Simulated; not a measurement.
# ZrOs2: one candidate structure, part 3 of 3

Aim: relax ZrOs2 from this start, structure reported for this formula (P6_3/mmc, No. 194), and see where it ends.

DFT PBE, scalar-relativistic, plane waves, PAW. Earlier steps stand in the parts before.

### Step 4. Full relaxation

input.yaml reads:

```yaml
crystal:
  lattice:
    - [5.2390572355, 0.0, 0.0]
    - [-2.6195286177, 4.5371566578, 0.0]
    - [0.0, 0.0, 8.5530583429]
  atoms:
    - { symbol: Zr, position: [0.3333333333, 0.6666666667, 0.0668585481] }
    - { symbol: Zr, position: [0.6666666667, 0.3333333333, 0.5668585481] }
    - { symbol: Zr, position: [0.3333333333, 0.6666666667, 0.4331414519] }
    - { symbol: Zr, position: [0.6666666667, 0.3333333333, 0.9331414519] }
    - { symbol: Os, position: [0.8271195326, 0.6542390653, 0.25] }
    - { symbol: Os, position: [0.1728804674, 0.8271195326, 0.75] }
    - { symbol: Os, position: [0.3457609347, 0.1728804674, 0.25] }
    - { symbol: Os, position: [0.1728804674, 0.3457609347, 0.75] }
    - { symbol: Os, position: [0.8271195326, 0.1728804674, 0.25] }
    - { symbol: Os, position: [0.6542390653, 0.8271195326, 0.75] }
    - { symbol: Os, position: [0.0, 0.0, 0.0] }
    - { symbol: Os, position: [0.0, 0.0, 0.5] }
basis:
  ecutwfc: 420
kpoints:
  mp_grid: { grid: [12, 12, 6] }
hamiltonian:
  xc: pbe
scf:
  occupations: { method: gaussian, width: 0.1 }
output:
  forces: true
  stress: true
  eigenvalues: true
relax:
  adjacent_minimum: "off"
  f_tol: 0.01
  max_steps: 80
  cell: { stress_tol: 0.05 }
```

On the command line:

```sh
dft run input.yaml --threads 1 --pin off --max-ram 2560MiB --backend cpu --events-out ev --progress --plain --runs-dir out
```

What it wrote:

```text
Warning: RAYON_NUM_THREADS=1 ignored (pool sized by the plan → 1); use --threads N
Engine: dft, aarch64-unknown-linux-gnu
Pseudopotentials: kind: paw
Pseudopotential: Zr, paw, valence charge 12, recommended cutoff 420 eV (normal), Zr.paw
Pseudopotential: Os, paw, valence charge 16, recommended cutoff 420 eV (normal), Os.paw
Functional definition: PBE
  parameter kappa = 0.804
  parameter beta = 0.06672455060314922
  exchange = pbe_x(kappa = kappa, mu = beta*pi^2/3)
  correlation = pbe_c(beta = beta)
Crystal: 12 atoms, lattice volume = 203.310 Å³
Basis set: ecut = 420 eV, 3995 PW (Γ), exchange–correlation on 72×72×120 points (8 copies of the dense FFT grid, shifted against one another)
Bands: 106, of which v1, the nominal top of the filled ones, is band 88 counted from 1 (87 counted from 0)
Symmetry: 24 space group operations
Space group: P63/mmc (ITA 194), of the structure as read, at distance tolerance 5.9e-5 Å
k-points: 76 of 864
Non-local potential: Zr, projectors of the file, l = 0: 3, l = 1: 2, l = 2: 2, l = 3: 2
Non-local potential: Os, projectors of the file, l = 0: 3, l = 1: 2, l = 2: 2, l = 3: 1
PAW form: soft (Blöchl's): semilocal exchange-correlation on the pseudo side does not see the compensation charge
PAW one-centre angular grid: Zr, 590 points (default); XC on 64 Gauss nodes
PAW one-centre angular grid: Os, 590 points (default); XC on 64 Gauss nodes
Initial density: superposition of atomic densities (neutral atoms: chi_scale 0, normalization atom), corrected by the library's trained network
Initial wavefunctions: pseudopotential atomic-orbital guess
Functional: x = pbe(κ = 0.804, μ = 0.2195149727645171), c = pbe(β = 0.06672455060314922)
SCF iter   1: F=—  HF=-107816.452147 eV  |F-HF|=—  |Δ(HF+E_count)|=         —  Δρ=7.67e-3  dr2=2.44e-1  ethr=1.77e-3  ⟨swp⟩=4.6  Hψ=24408  notcnv=0
preconditioner: auto → Kerker (q_TF=auto, 2.663 Å⁻¹)  [metal: Δε(μ)=0.004 eV  Ē_g=4.995 eV  σ=0.100 eV  W_gap=0.02  n_scr=66 (ndim 8)  ℏωp=23.3 eV  f_vac=0.000  D(μ)=10.86/eV (n_scr^D=98)]
SCF iter   2: F=—  HF=-107816.437404 eV  |F-HF|=—  |Δ(HF+E_count)|=   1.47e-2  Δρ=4.21e-3  dr2=8.24e-2  ethr=1.39e-4  ⟨swp⟩=1.0  Hψ=9272  notcnv=0
SCF iter   3: F=—  HF=-107816.426551 eV  |F-HF|=—  |Δ(HF+E_count)|=   1.09e-2  Δρ=6.37e-4  dr2=1.55e-3  ethr=4.68e-5  ⟨swp⟩=2.0  Hψ=9394  notcnv=0
SCF iter   4: F=—  HF=-107816.426085 eV  |F-HF|=—  |Δ(HF+E_count)|=   4.66e-4  Δρ=1.26e-4  dr2=5.04e-5  ethr=8.79e-7  ⟨swp⟩=2.0  Hψ=10398  notcnv=0
SCF iter   5: F=—  HF=-107816.426204 eV  |F-HF|=—  |Δ(HF+E_count)|=   1.19e-4  Δρ=3.65e-5  dr2=3.40e-6  ethr=2.86e-8  ⟨swp⟩=2.0  Hψ=9985  notcnv=0
SCF iter   6: F=—  HF=-107816.426204 eV  |F-HF|=—  |Δ(HF+E_count)|=   5.79e-7  Δρ=7.07e-6  dr2=1.51e-7  ethr=1.93e-9  ⟨swp⟩=2.0  Hψ=10724  notcnv=0
SCF iter   7: F=-107816.426204 eV  HF=-107816.426204 eV  |F-HF|=1.16e-9  |Δ(HF+E_count)|=   2.33e-8  Δρ=1.31e-6  dr2=3.24e-9  ethr=5.68e-11  ⟨swp⟩=7.6  Hψ=26537  notcnv=0
SCF 1 converged in 7 iterations: F = -107816.426204 eV  dr2 = 3.24e-9
relax step   1: F+E_penalty+E_count = -107816.42620366 eV  Δ(F+E_penalty+E_count) = +0.000e0 eV  max|allowed force component| = 4.003e-2 eV/Å  Δτ_max = 0.0000 Å  P = +0.162 GPa  Ω = 203.310 Å³  (7 SCF iters, dr2 threshold 1.00e-7 eV, accepted)
[... 14 lines left out ...]
relax step   2: F+E_penalty+E_count = -107816.42440348 eV  Δ(F+E_penalty+E_count) = +1.800e-3 eV  max|allowed force component| = 1.644e-1 eV/Å  Δτ_max = 0.0104 Å  P = -0.383 GPa  Ω = 203.778 Å³  energy of the carried Pulay correction = -1.751e-4 eV  (6 SCF iters, dr2 threshold 1.20e-6 eV, rejected (line search))
[... 12 lines left out ...]
relax step   3: F+E_penalty+E_count = -107816.43256976 eV  Δ(F+E_penalty+E_count) = -6.366e-3 eV  max|allowed force component| = 2.680e-2 eV/Å  Δτ_max = 0.0031 Å  P = +0.004 GPa  Ω = 203.456 Å³  energy of the carried Pulay correction = -5.478e-5 eV  (8 SCF iters, accepted)
[... 11 lines left out ...]
relax step   4: F+E_penalty+E_count = -107816.43278401 eV  Δ(F+E_penalty+E_count) = -2.143e-4 eV  max|allowed force component| = 1.227e-2 eV/Å  Δτ_max = 0.0027 Å  P = +0.039 GPa  Ω = 203.427 Å³  energy of the carried Pulay correction = -4.368e-5 eV  (6 SCF iters, dr2 threshold 5.13e-8 eV, accepted)
[... 12 lines left out ...]
relax step   5: F+E_penalty+E_count = -107816.43279691 eV  Δ(F+E_penalty+E_count) = -1.290e-5 eV  max|allowed force component| = 1.518e-3 eV/Å  Δτ_max = 0.0009 Å  P = -0.017 GPa  Ω = 203.471 Å³  energy of the carried Pulay correction = -6.027e-5 eV  (6 SCF iters, dr2 threshold 9.41e-9 eV, accepted)
[... 16 lines left out ...]
relax step   6: F+E_penalty+E_count = -107816.43286361 eV  Δ(F+E_penalty+E_count) = -6.671e-5 eV  max|allowed force component| = 1.517e-3 eV/Å  Δτ_max = 0.0000 Å  P = -0.018 GPa  Ω = 203.471 Å³  stress off target by 2.32e-2 GPa  SCF on the basis re-selected at this cell (its energy is not comparable with the rows above)  (8 SCF iters)
basis re-selected at this cell: Δ(F+E_penalty+E_count) = -6.671e-5 eV, ΔP = -0.000 GPa vs the last step (what re-selecting the basis moved, of the pressure what is left beyond the Pulay correction that the steps carried, after the strain that the cell walked since its last selection, with what the two solves' SCF thresholds leave and, on support functions, any second-order correction that the steps lacked; it is no measure of the basis error at this ecutwfc). This SCF's stress stands 2.32e-2 GPa from its target on what of the cell is left free (relax.cell.stress_tol is 5.00e-2 GPa) and its largest allowed force component is 1.52e-3 eV/Å (relax.f_tol is 1.00e-2 eV/Å): within both
SCF converged after 8 iterations
Free energy (F): -107816.432864 eV
Harris-Foulkes:  -107816.432864 eV  (|F-HF|=1.46e-11)
Internal energy: -107816.378893 eV  (E = F + TS)
E sigma→0 (E₀):  -107816.405878 eV
Entropy (-TS):   -0.053971 eV (-4.498 meV/atom)
Fermi energy:    20.553698 eV
--- Per-component energies (eV) ---
  E_band       = -1251.594718
  E_kinetic    = 5820.107701
  E_local      = -10901.893870  (includes V_loc(G=0)·N_el)
  E_nonlocal   = 302.039296
  E_hartree    = 4279.761271
  E_xc         = -2780.597912
  E_vxc        = -3036.397453  (∫ρ·V_xc dr)
  E_paw        = -83908.596705  (= ΣΔE_a)
  E_vpaw       = -1994.972459  (= ΣTr[D̂ρ^β])
  E_aug_tail   = -0.000474  (compensation charges beyond the density's cutoff)
  E_ewald      = -20627.198200
  E_smearing   = -0.053971  (= −TS)
  E_closure    = -0.000000  (closes the sum)
  Σ components = -107816.432864   (vs F -107816.432864, Δ=0.00e0)
--- Forces (eV/Å), atoms counted from 1 ---
  atom   1  Zr    -0.00000000     0.00000000     0.00047982
  atom   2  Zr     0.00000000     0.00000000     0.00047982
  atom   3  Zr    -0.00000000     0.00000000    -0.00047982
  atom   4  Zr     0.00000000    -0.00000000    -0.00047982
  atom   5  Os     0.00000000     0.00151669     0.00000000
  atom   6  Os    -0.00131350     0.00075835     0.00000000
  atom   7  Os    -0.00131350    -0.00075835     0.00000000
  atom   8  Os    -0.00000000    -0.00151669     0.00000000
  atom   9  Os     0.00131350    -0.00075835     0.00000000
  atom  10  Os     0.00131350     0.00075835     0.00000000
  atom  11  Os     0.00000000    -0.00000000     0.00000000
  atom  12  Os     0.00000000     0.00000000     0.00000000
  max |Σ_I F_I| component: 1.84e-17 eV/Å
--- Stress (GPa, compression-positive) ---
       -0.015202       0.000000       0.000000
        0.000000      -0.015202       0.000000
        0.000000       0.000000      -0.023197
  P = ⅓ Tr σ = -0.0179 GPa (-0.179 kbar)
--- Band table (eV; the first three rows and the last of 76) ---
  k-point 0: bands = ["-65.6830", "-65.6767", "-65.5892", "-65.5892", "-65.5892", "-65.5892", "-65.4732", "-65.4667", "-28.3550", "-28.3302", "-28.2910", "-28.2618", "-25.9296", "-25.8340", "-25.4246", "-25.3186", "-25.3186", "-25.2989", "-25.2989", "-25.1360", "-25.1360", "-25.1090", "-24.9770", "-24.9770", "-24.9167", "-24.8597", "-24.8597", "-24.7084", "-24.7083", "-24.6993", "-24.6881", "-24.6881", "-24.6791", "-24.6791", "-24.6497", "-24.6497", "-6.5459", "-6.5337", "-6.4988", "-6.4988", "-6.4751", "-6.4751", "-6.2444", "-6.2286", "-6.2286", "-6.2189", "-6.2000", "-6.2000", "11.3518", "12.6935", "13.9000", "14.0538", "14.7293", "14.7293", "15.1095", "15.1941", "15.1941", "15.3820", "15.4688", "15.9533", "15.9616", "15.9616", "16.4087", "16.4087", "16.7940", "16.7940", "16.9325", "17.3777", "17.3777", "17.5674", "17.5674", "18.4870", "18.4870", "18.5836", "19.4799", "19.4799", "19.7681", "19.7932", "19.7932", "19.9793", "19.9793", "20.0582", "20.0582", "20.1262", "20.3672", "20.3672", "20.3757", "20.4476", "20.6169", "20.6169", "20.6218", "20.8741", "20.8741", "21.0323", "21.0323", "21.3789", "22.2831", "22.2831", "22.8447", "22.8447", "23.3009", "23.3009", "23.5189", "23.7979", "23.7979", "23.9455"]
[... 3 lines left out ...]
--- Relaxed structure (5 steps of the walk, 4 accepted, 1 SCFs on fresh bases) ---
  F+E_penalty+E_count = -107816.43286361 eV   max|allowed force component| = 1.517e-3 eV/Å   (the final SCF, on the basis selected at the relaxed cell)
  cell:  # Å, volume = 203.4709 Å³
    - [5.225366188515955, -2.8792201135113968e-11, 0.0]
    - [-2.612683094233043, 4.52529986334548, 0.0]
    - [0.0, 0.0, 8.60474986624179]
  atoms:
    - { symbol: Zr, position: [0.33333333333333326, 0.6666666666666666, 0.06687389356521338] }
    - { symbol: Zr, position: [0.6666666666666667, 0.33333333333333326, 0.5668738935652134] }
    - { symbol: Zr, position: [0.33333333333333326, 0.6666666666666666, 0.4331261064347866] }
    - { symbol: Zr, position: [0.6666666666666667, 0.33333333333333326, 0.9331261064347866] }
    - { symbol: Os, position: [0.8275552218727554, 0.6551104437455108, 0.25] }
    - { symbol: Os, position: [0.17244477812724457, 0.8275552218727555, 0.7499999999999999] }
    - { symbol: Os, position: [0.34488955625448914, 0.17244477812724457, 0.25] }
    - { symbol: Os, position: [0.17244477812724454, 0.34488955625448914, 0.7499999999999999] }
    - { symbol: Os, position: [0.8275552218727555, 0.17244477812724457, 0.25] }
    - { symbol: Os, position: [0.6551104437455109, 0.8275552218727554, 0.7499999999999999] }
    - { symbol: Os, position: [-5.528834979957487e-21, 1.4810585619248987e-20, -1.9014289316502458e-20] }
    - { symbol: Os, position: [-5.5288349799574855e-21, 1.481058561924898e-20, 0.5] }
```

Wall time 10 min (1 thread of Arm Neoverse V1, shared host); peak memory 1.2 GiB.

Step by step:

```csv
step,energy from step 1 (eV/cell),largest force component (eV/Å),pressure (GPa),volume (Å³)
1,0.0000,0.0400,0.16,203.31
2,0.0018,0.1644,-0.38,203.78
3,-0.0064,0.0268,0.00,203.46
4,-0.0066,0.0123,0.04,203.43
5,-0.0066,0.0015,-0.02,203.47
6,-0.0067,0.0015,-0.02,203.47
```

Step 1 is the start. Step 6 repeats the geometry before it on a plane-wave basis chosen anew for that cell, so its energy need not be comparable with the rows above. Step 2 was tried and not accepted.

|  | before | after | change |
| --- | --- | --- | --- |
| a (Å) | 5.239 | 5.225 | -0.3 % |
| b (Å) | 5.239 | 5.225 | -0.3 % |
| c (Å) | 8.553 | 8.605 | +0.6 % |
| volume (Å³/atom) | 16.94 | 16.96 | +0.1 % |
| shortest distance (Å) | 2.522 | 2.522 | 0.0 % |
| space group (0.01 Å) | P6_3/mmc | P6_3/mmc | same |

The run keeps the 24 symmetry operations of the start, so it could not have lowered the symmetry.

### Step 5. Results

What follows sums up all 3 parts. Changes of volume or cell count from the first structure of part 1.

Formation energies count from the elements, computed with the same settings in runs not shown here.

```
                          quantity                                                                       value
                              cell  a = 5.225 Å, b = 5.225 Å, c = 8.605 Å, α = 90.00°, β = 90.00°, γ = 120.00°
                       space group                                                          P6_3/mmc (No. 194)
                            volume                                                               16.96 Å³/atom
                   gap on the mesh                                                                none (metal)
formation energy from the elements                                                              -0.391 eV/atom
```

The space group stayed P6_3/mmc, and from the first guess the volume went from 16.57 to 16.96 Å³/atom. With -0.39 eV/atom it lies under the elements, which doesn't yet make it stable against other compounds of them. The runs treat Os without spin-orbit coupling.
